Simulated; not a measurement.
# KLuS2: how the settings move a single-point run, part 2 of 2

Question: which choices in the input matter for KLuS2?

Reference level DFT, PBE, all-electron LAPW, scalar-relativistic. The steps go on from the part before.

**4. Variant: scf.algorithm density_mixing, xc_grid 3**

input.yaml

```yaml
crystal:
  lattice:
    - [1.9745012299, 1.1399788166, 7.29033]
    - [-1.9745012299, 1.1399788166, 7.29033]
    - [0.0, -2.2799576331, 7.29033]
  atoms:
    - { symbol: K, position: [0.0, 0.0, 0.0] }
    - { symbol: Lu, position: [0.5, 0.5, 0.5] }
    - { symbol: S, position: [0.23369, 0.23369, 0.23369] }
    - { symbol: S, position: [0.76631, 0.76631, 0.76631] }
kpoints:
  mp_grid: { grid: [7, 7, 7] }
  band_path:
    path:
      - [0.0, 0.0, 0.0]
      - [0.5, 0.5, 0.5]
      - [0.8170325705, 0.1829674295, 0.5]
      - [0.5, -0.1829674295, 0.1829674295]
      - [0.5, 0.0, 0.0]
      - [0.0, 0.0, 0.0]
      - [0.3414837148, -0.3414837148, 0.0]
      - [0.6585162853, 0.0, 0.3414837148]
      - [0.5, 0.0, 0.5]
    npoints: 14
scf:
  occupations: { method: fermi_dirac, width: 0.01 }
  algorithm: density_mixing
hamiltonian:
  xc: pbe
  pseudopotentials: { kind: all_electron, lapw: { basis_error: 0.001 } }
output:
  forces: true
  stress: true
  eigenvalues: true
  populations: true
basis:
  xc_grid: 3
```

On the command line:

```bash
$ dft run input.yaml --threads 1 --pin off --max-ram 4096MiB --backend cpu --events-out ev --progress --plain --runs-dir out
```

The program printed:

```text
K: projections on atomic orbitals take those of the free atom 1s2 2s2 2p6 3s2 3p6 4s1, of charge +0.00 (hamiltonian.pseudopotentials.projection_atoms)
Lu: projections on atomic orbitals take those of the free atom 1s2 2s2 2p6 3s2 3p6 3d10 4s2 4p6 4d10 4f14 5s2 5p6 5d1 6s2, of charge +0.00 (hamiltonian.pseudopotentials.projection_atoms)
S: projections on atomic orbitals take those of the free atom 1s2 2s2 2p6 3s2 3p4, of charge +0.00 (hamiltonian.pseudopotentials.projection_atoms)
LAPW: plane waves up to 7.641 Å⁻¹, error target 1.0e-3 eV per atom; small_component_spin mean_spin; S in spheres of 1.153 Å, 14 of its electrons in bands, Dirac shells []; K in spheres of 1.557 Å, 9 of its electrons in bands, Dirac shells []; Lu in spheres of 1.557 Å, 35 of its electrons in bands, Dirac shells []
Engine: dft
Pseudopotentials: kind: all_electron
Pseudopotential: K, LAPW, valence charge 9, Koelling and Harmon's equation, gaussian nucleus
Pseudopotential: Lu, LAPW, valence charge 35, Koelling and Harmon's equation, gaussian nucleus
Pseudopotential: S, LAPW, valence charge 14, Koelling and Harmon's equation, gaussian nucleus
Functional definition: PBE
  parameter kappa = 0.804
  parameter beta = 0.06672455060314922
  exchange = pbe_x(kappa = kappa, mu = beta*pi^2/3)
  correlation = pbe_c(beta = beta)
Crystal: 4 atoms, lattice volume = 98.458 Å³
Basis set: ecut = 222.45861754959367 eV, 755 PW (Γ), FFT grids on a1−a3, a2−a3, a3, exchange–correlation at level 3
Bands: 44, of which v1, the nominal top of the filled ones, is band 36 counted from 1 (35 counted from 0)
Symmetry: 12 space group operations
Space group: R-3m (ITA 166), of the structure as read, at distance tolerance 4.6e-5 Å
k-points: 44 of 343
Non-local potential: K, projectors of the file, none
Non-local potential: Lu, projectors of the file, none
Non-local potential: S, projectors of the file, none
Initial density: superposition of atomic densities (chi_scale 0.1, normalization cell, long waves kept (reshape's long-wave potential 0.05 eV rms))
Initial wavefunctions: plane waves of lowest kinetic energy (no species holds an atomic orbital)
Functional: x = pbe(κ = 0.804, μ = 0.2195149727645171), c = pbe(β = 0.06672455060314922)
iter 1 solved again at ethr=4.19e-3 eV; its pass at ethr=1.00e-1 eV (dr2=3.02e0 eV) is discarded
SCF iter   1: F=—  HF=-434361.485998 eV  |F-HF|=—  |Δ(HF+E_count)|=         —  Δρ=3.86e-2  dr2=3.02e0  ethr=4.19e-3  ⟨swp⟩=2.0  Hψ=12617  notcnv=0
preconditioner: auto → Resta (q_TF=auto, 2.590 Å⁻¹)  ε∞=4.2  [insulator: Δε(μ)=3.284 eV  Ē_g=13.509 eV  σ=0.010 eV  W_gap=1.00  n_scr=30 (ndim 8)  ℏωp=24.3 eV  f_vac=0.061  D(μ)=0.00/eV (n_scr^D=0)  ε∞_Penn≈4.2]
SCF iter   2: F=—  HF=-434360.537380 eV  |F-HF|=—  |Δ(HF+E_count)|=   9.49e-1  Δρ=1.63e-2  dr2=5.66e-1  ethr=4.19e-3  ⟨swp⟩=2.6  Hψ=6125  notcnv=0
SCF iter   3: F=—  HF=-434360.510351 eV  |F-HF|=—  |Δ(HF+E_count)|=   2.70e-2  Δρ=9.47e-3  dr2=1.88e-1  ethr=7.86e-4  ⟨swp⟩=2.2  Hψ=6246  notcnv=0
SCF iter   4: F=—  HF=-434360.445475 eV  |F-HF|=—  |Δ(HF+E_count)|=   6.49e-2  Δρ=5.27e-3  dr2=5.80e-2  ethr=2.60e-4  ⟨swp⟩=2.0  Hψ=6209  notcnv=0
iter 5 solved again at ethr=6.54e-6 eV; its pass at ethr=8.06e-5 eV (dr2=4.71e-3 eV) is discarded
SCF iter   5: F=—  HF=-434360.445782 eV  |F-HF|=—  |Δ(HF+E_count)|=         —  Δρ=1.67e-3  dr2=4.71e-3  ethr=6.54e-6  ⟨swp⟩=2.0  Hψ=10378  notcnv=0
the basis was enlarged: its passes take 550.3 KiB over the memory plan, 1 of 1 planned eigensolver slots
SCF iter   6: F=—  HF=-434360.449041 eV  |F-HF|=—  |Δ(HF+E_count)|=   3.26e-3  Δρ=4.56e-4  dr2=3.47e-4  ethr=6.54e-6  ⟨swp⟩=3.0  Hψ=6550  notcnv=0
SCF iter   7: F=—  HF=-434360.449499 eV  |F-HF|=—  |Δ(HF+E_count)|=   4.59e-4  Δρ=1.13e-4  dr2=2.19e-5  ethr=4.82e-7  ⟨swp⟩=3.0  Hψ=6511  notcnv=0
SCF iter   8: F=—  HF=-434360.449541 eV  |F-HF|=—  |Δ(HF+E_count)|=   4.19e-5  Δρ=2.17e-5  dr2=1.50e-6  ethr=3.04e-8  ⟨swp⟩=3.0  Hψ=6410  notcnv=0
SCF iter   9: F=—  HF=-434360.449542 eV  |F-HF|=—  |Δ(HF+E_count)|=   8.36e-7  Δρ=9.19e-6  dr2=1.48e-7  ethr=2.08e-9  ⟨swp⟩=3.0  Hψ=6228  notcnv=0
SCF iter  10: F=-434360.449542 eV  HF=-434360.449542 eV  |F-HF|=1.69e-9  |Δ(HF+E_count)|=   1.27e-7  Δρ=3.19e-6  dr2=1.93e-8  ethr=2.06e-10  ⟨swp⟩=3.0  Hψ=6215  notcnv=0
SCF 1 converged in 10 iterations: F = -434360.449542 eV  dr2 = 1.93e-8
NSCF: frozen V_eff on 113 k-points
SCF converged after 10 iterations
Free energy (F): -434360.449542 eV
Harris-Foulkes:  -434360.449542 eV  (|F-HF|=1.69e-9)
Internal energy: -434360.449542 eV  (E = F + TS)
E sigma→0 (E₀):  -434360.449542 eV
Fermi energy:    9.074643 eV
--- Per-component energies (eV) ---
  E_band       = -4398.606474
  E_kinetic    = 477833.946150
  E_xc         = -10518.801538
  E_electrostatic = -901675.594155  (all electrons and nuclei)
  E_smearing   = -0.000000  (= −TS)
  E_closure    = 0.000000  (closes the sum)
  E_atoms      = -434339.312345  (free atoms, spherical and without spin; not in F)
  Σ components = -434360.449542   (vs F -434360.449542, Δ=0.00e0)
  Basis errors (estimates in eV, not in F): energy 3.4e-4 per atom: plane waves 3.0e-4 (1.7e-4 summed), levels above the bands 5.1e-272, relativity 8.6e-8, radial functions 4.2e-5, core shells 9.6e-7; eigenvalues (radial functions only) 9.1e-6; not estimated: angular momenta, meshes, grids; target (lapw.basis_error) 1.0e-3; muffin-tin radii S 1.153 Å, K 1.557 Å, Lu 1.557 Å
--- Forces (eV/Å), atoms counted from 1 ---
  atom   1  K     -0.00000000     0.00000000     0.00000000
  atom   2  Lu    -0.00000000    -0.00000000     0.00000000
  atom   3  S     -0.00000000    -0.00000000    -0.04602457
  atom   4  S      0.00000000     0.00000000     0.04602457
  max |Σ_I F_I| component: 3.12e-31 eV/Å
--- Stress (GPa, compression-positive) ---
        0.881635       0.000000      -0.000000
        0.000000       0.881635      -0.000000
       -0.000000      -0.000000       0.856378
  P = ⅓ Tr σ = 0.8732 GPa (8.732 kbar)
--- Band table (eV; the first three rows and the last of 44) ---
  k-point 0: bands = ["-195.7973", "-195.7973", "-177.7870", "-177.7820", "-177.7820", "-177.7684", "-177.7684", "-140.5653", "-140.5653", "-140.5653", "-140.5653", "-140.5637", "-140.5637", "-47.0819", "-21.1600", "-17.8226", "-17.7160", "-17.7160", "-4.8728", "-4.5836", "-4.5836", "-3.8631", "-2.6485", "4.1382", "4.1382", "4.1513", "4.1779", "4.1970", "4.1970", "4.2263", "4.5633", "6.2099", "6.2099", "7.5807", "7.9081", "7.9081", "11.5315", "11.6439", "11.6439", "11.6768", "13.4861", "13.6374", "13.6374", "14.7799"]
  k-point 1: bands = ["-195.7973", "-195.7973", "-177.7870", "-177.7820", "-177.7820", "-177.7684", "-177.7684", "-140.5653", "-140.5653", "-140.5653", "-140.5653", "-140.5637", "-140.5637", "-47.0814", "-21.1548", "-17.8175", "-17.7406", "-17.7214", "-4.8360", "-4.6780", "-4.5967", "-3.6714", "-2.7065", "4.1346", "4.1447", "4.1586", "4.1797", "4.1808", "4.1962", "4.2160", "4.8000", "5.9461", "6.2754", "7.0385", "7.6086", "7.6517", "11.3774", "11.8870", "12.0788", "12.4644", "13.2289", "13.7456", "14.3883", "15.0051"]
  k-point 2: bands = ["-195.7973", "-195.7973", "-177.7870", "-177.7820", "-177.7820", "-177.7684", "-177.7684", "-140.5653", "-140.5653", "-140.5652", "-140.5652", "-140.5637", "-140.5637", "-47.0801", "-21.1430", "-17.8070", "-17.7943", "-17.7334", "-4.8516", "-4.7355", "-4.6260", "-3.2886", "-2.8129", "4.1348", "4.1568", "4.1571", "4.1810", "4.1884", "4.1947", "4.1993", "5.0894", "5.5880", "6.0162", "6.3901", "7.2277", "7.3371", "10.9292", "12.6816", "12.8858", "13.0368", "13.7912", "14.1323", "14.1989", "15.0401"]
  k-point 43: bands = ["-195.7973", "-195.7973", "-177.7870", "-177.7820", "-177.7820", "-177.7684", "-177.7684", "-140.5653", "-140.5653", "-140.5653", "-140.5652", "-140.5637", "-140.5637", "-47.0814", "-21.1548", "-17.8173", "-17.7407", "-17.7214", "-4.9148", "-4.6659", "-4.5967", "-3.3788", "-2.9513", "4.1330", "4.1442", "4.1444", "4.1798", "4.1856", "4.1961", "4.2161", "5.1246", "5.7389", "6.3070", "7.1226", "7.2249", "7.5913", "11.2370", "12.1028", "12.2257", "12.7921", "13.5682", "14.0312", "14.0984", "14.8474"]
--- Löwdin populations: 4 sites ---
  site symbol       q [e]
     0      K     18.2518
     1     Lu     70.3746
     2      S     16.6223
     3      S     16.6223
  spilling = 0.001057 (of n_electrons = 122.000000)
```

It took 69 s on 1 thread of Arm Neoverse V2, shared host; peak memory 0.54 GiB.

The changed input (solver and numerical grids) leaves the energy the same to the digits printed.

**5. All runs together**

What follows sums up all 2 parts.

```
                                          run     ending  energy change  pressure (GPa)  gap (eV)  force (eV/Å)  cycles  time
                                    reference  converged              0             0.9      2.34          0.05      10  69 s
1: mixing.algorithm anderson, mixing.beta 0.7  converged   0.0 meV/atom             0.9      2.34          0.05      10  69 s
   2: scf.algorithm density_mixing, xc_grid 3  converged   0.0 meV/atom             0.9      2.34          0.05      10  69 s
```

Times don't compare one to one where runs were asked for different outputs or read a saved state (see the inputs); cycles may leave out searches for a lower state.

Residual by cycle in the longest SCF loop of each run; runs are numbered as in the table. The quantity is the density residual dr2, in eV.

```
cycle  reference    run 1    run 2
    1       3.02     3.02     3.02
    2      0.566    0.221    0.566
    3      0.188    0.156    0.188
    4      0.058   0.0529    0.058
    5    0.00471  0.00158  0.00471
    6     3.5e-4   4.2e-4   3.5e-4
    7     2.2e-5   2.4e-5   2.2e-5
    8     1.5e-6   2.0e-6   1.5e-6
    9     1.5e-7   2.6e-7   1.5e-7
   10     1.9e-8   2.0e-8   1.9e-8
```

**Reading.** Of the converged runs whose energies compare with the reference's, none moves it noticeably. The gap of the reference lacks spin-orbit coupling, though the cell holds Lu.

These are semilocal Kohn-Sham gaps, which aren't the measured quantity. Such gaps usually fall short of the measured ones.
